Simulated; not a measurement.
## Molecular dynamics of CaF2

Input file:

```yaml
crystal:
  lattice:
    - [5.409261, 0.0, 0.0]
    - [0.0, 5.409261, 0.0]
    - [0.0, 0.0, 5.409261]
  atoms:
    - { symbol: Ca, position: [0.14278979, 0.13083478, 0.1657732] }
    - { symbol: F, position: [0.31230778, 0.31423355, 0.46013762] }
    - { symbol: F, position: [0.92527006, 0.96789028, 0.82844829] }
    - { symbol: Ca, position: [0.59022484, 0.57561478, 0.21051769] }
    - { symbol: F, position: [1.10352045, 0.72616921, 0.30195187] }
    - { symbol: F, position: [0.3953063, 0.34571351, 0.94186114] }
    - { symbol: Ca, position: [0.62576312, 0.12275091, 0.69408389] }
    - { symbol: F, position: [0.85466432, 0.4364239, 0.99552762] }
    - { symbol: F, position: [0.69594065, 0.73009243, 0.53467866] }
    - { symbol: Ca, position: [0.07357734, 0.64532448, 0.69989547] }
    - { symbol: F, position: [0.33663101, 0.87510486, 0.87067994] }
    - { symbol: F, position: [0.78820555, 0.22346326, 0.37885065] }
basis:
  ecutwfc: 420.0
kpoints:
  mp_grid: { grid: [2, 2, 2] }
hamiltonian:
  xc: pbe
  pseudopotentials: { kind: paw, paw: { folder: soft_1 } }
scf:
  occupations: { method: fermi_dirac, width: 0.17 }
  lower_state_search: "off"
md:
  timestep: 2
  n_steps: 400
  ensemble: nvt_langevin
  temperature: 1600.0
  initial_velocities: maxwell_boltzmann
  seed: 127820
  friction: 0.02
  temperature_schedule:
    - { n_steps: 300, end_temperature: 300.0 }
    - { n_steps: 100, end_temperature: 300.0 }
```

Command:

```bash
$ dft run input.yaml --threads 1 --pin off --max-ram 3072MiB --backend cpu --events-out ev --progress --plain --runs-dir out
```

It goes on from the last frame of an earlier run, with new velocities.

Output, in part (step lines):

```
md step     0: t =     0.00 fs  T =  1466.7 K (target 1600.0 K)  F+E_penalty+E_count = -13755.67659375 eV  E_kin = 2.274976 eV  (12 SCF iters)
md step     1: t =     2.00 fs  T =  1355.4 K (target 1597.8 K)  F+E_penalty+E_count = -13755.58769876 eV  E_kin = 2.102453 eV  (8 SCF iters)
md step     2: t =     4.00 fs  T =  1305.2 K (target 1593.5 K)  F+E_penalty+E_count = -13755.44452577 eV  E_kin = 2.024466 eV  (8 SCF iters)
md step     3: t =     6.00 fs  T =  1145.9 K (target 1589.2 K)  F+E_penalty+E_count = -13755.27989254 eV  E_kin = 1.777462 eV  (8 SCF iters)
md step     4: t =     8.00 fs  T =   940.5 K (target 1584.8 K)  F+E_penalty+E_count = -13755.16124180 eV  E_kin = 1.458812 eV  (8 SCF iters)
md step     5: t =    10.00 fs  T =   760.9 K (target 1580.5 K)  F+E_penalty+E_count = -13755.13212344 eV  E_kin = 1.180209 eV  (6 SCF iters)
md step     6: t =    12.00 fs  T =   917.7 K (target 1576.2 K)  F+E_penalty+E_count = -13755.15390438 eV  E_kin = 1.423447 eV  (6 SCF iters)
md step     7: t =    14.00 fs  T =   881.4 K (target 1571.8 K)  F+E_penalty+E_count = -13755.21644162 eV  E_kin = 1.367221 eV  (7 SCF iters)
[... lines left out ...]
md step   398: t =   796.00 fs  T =   288.0 K (target 300.0 K)  F+E_penalty+E_count = -13758.76488244 eV  E_kin = 0.446797 eV  (5 SCF iters)
md step   399: t =   798.00 fs  T =   314.5 K (target 300.0 K)  F+E_penalty+E_count = -13758.76327992 eV  E_kin = 0.487772 eV  (5 SCF iters)
md step   400: t =   800.00 fs  T =   384.5 K (target 300.0 K)  F+E_penalty+E_count = -13758.75420273 eV  E_kin = 0.596410 eV  (7 SCF iters)
```

The steps, from the saved trajectory:

| time (fs) | T (K) | potential energy less start (eV) |
| --- | --- | --- |
| 0.0 | 1467 | 0.000 |
| 26.0 | 1337 | -0.497 |
| 52.0 | 1491 | -0.374 |
| 78.0 | 1631 | 0.048 |
| 104.0 | 1541 | -0.890 |
| 130.0 | 1475 | -1.274 |
| 156.0 | 1202 | -1.069 |
| 182.0 | 991 | -0.818 |
| 208.0 | 1458 | -1.566 |
| 234.0 | 1099 | -1.281 |
| 260.0 | 1060 | -1.344 |
| 286.0 | 439 | -1.445 |
| 312.0 | 1101 | -2.178 |
| 338.0 | 781 | -1.605 |
| 364.0 | 965 | -1.855 |
| 390.0 | 1119 | -2.032 |
| 416.0 | 546 | -1.683 |
| 442.0 | 693 | -1.661 |
| 468.0 | 856 | -1.982 |
| 494.0 | 700 | -2.006 |
| 520.0 | 941 | -2.715 |
| 546.0 | 432 | -2.751 |
| 572.0 | 264 | -2.872 |
| 598.0 | 285 | -2.989 |
| 624.0 | 364 | -3.027 |
| 650.0 | 206 | -2.908 |
| 676.0 | 321 | -2.999 |
| 702.0 | 321 | -2.959 |
| 728.0 | 277 | -2.953 |
| 754.0 | 408 | -3.128 |
| 780.0 | 342 | -3.056 |

The run went to its last step. The schedule's set-point averaged 409 K over the second half and the system 443 K. A run of 0.8 ps of so small a system gives no equilibrium averages. Limits of this set-up: coarse k mesh.

Mean squared displacements from the first frame to the last, about the centre of mass: Ca 0.10 Å², F 1.13 Å².

Last frame:

```xyz
12
Lattice="5.4093 0.0000 0.0000 0.0000 5.4093 0.0000 0.0000 0.0000 5.4093" Properties=species:S:1:pos:R:3
Ca 0.693 0.619 0.848
F 2.032 1.834 2.231
F 4.601 4.451 5.125
Ca 3.372 3.190 0.866
F 4.873 4.787 2.354
F 1.940 1.873 4.936
Ca 3.371 0.441 3.520
F 4.717 1.736 4.852
F 2.023 4.464 2.185
Ca 0.651 3.244 3.541
F 1.973 4.585 4.896
F 4.667 2.043 2.196
```

Run time: 19 min on 1 thread of Arm Neoverse V2 (shared host), peak memory 0.47 GiB.
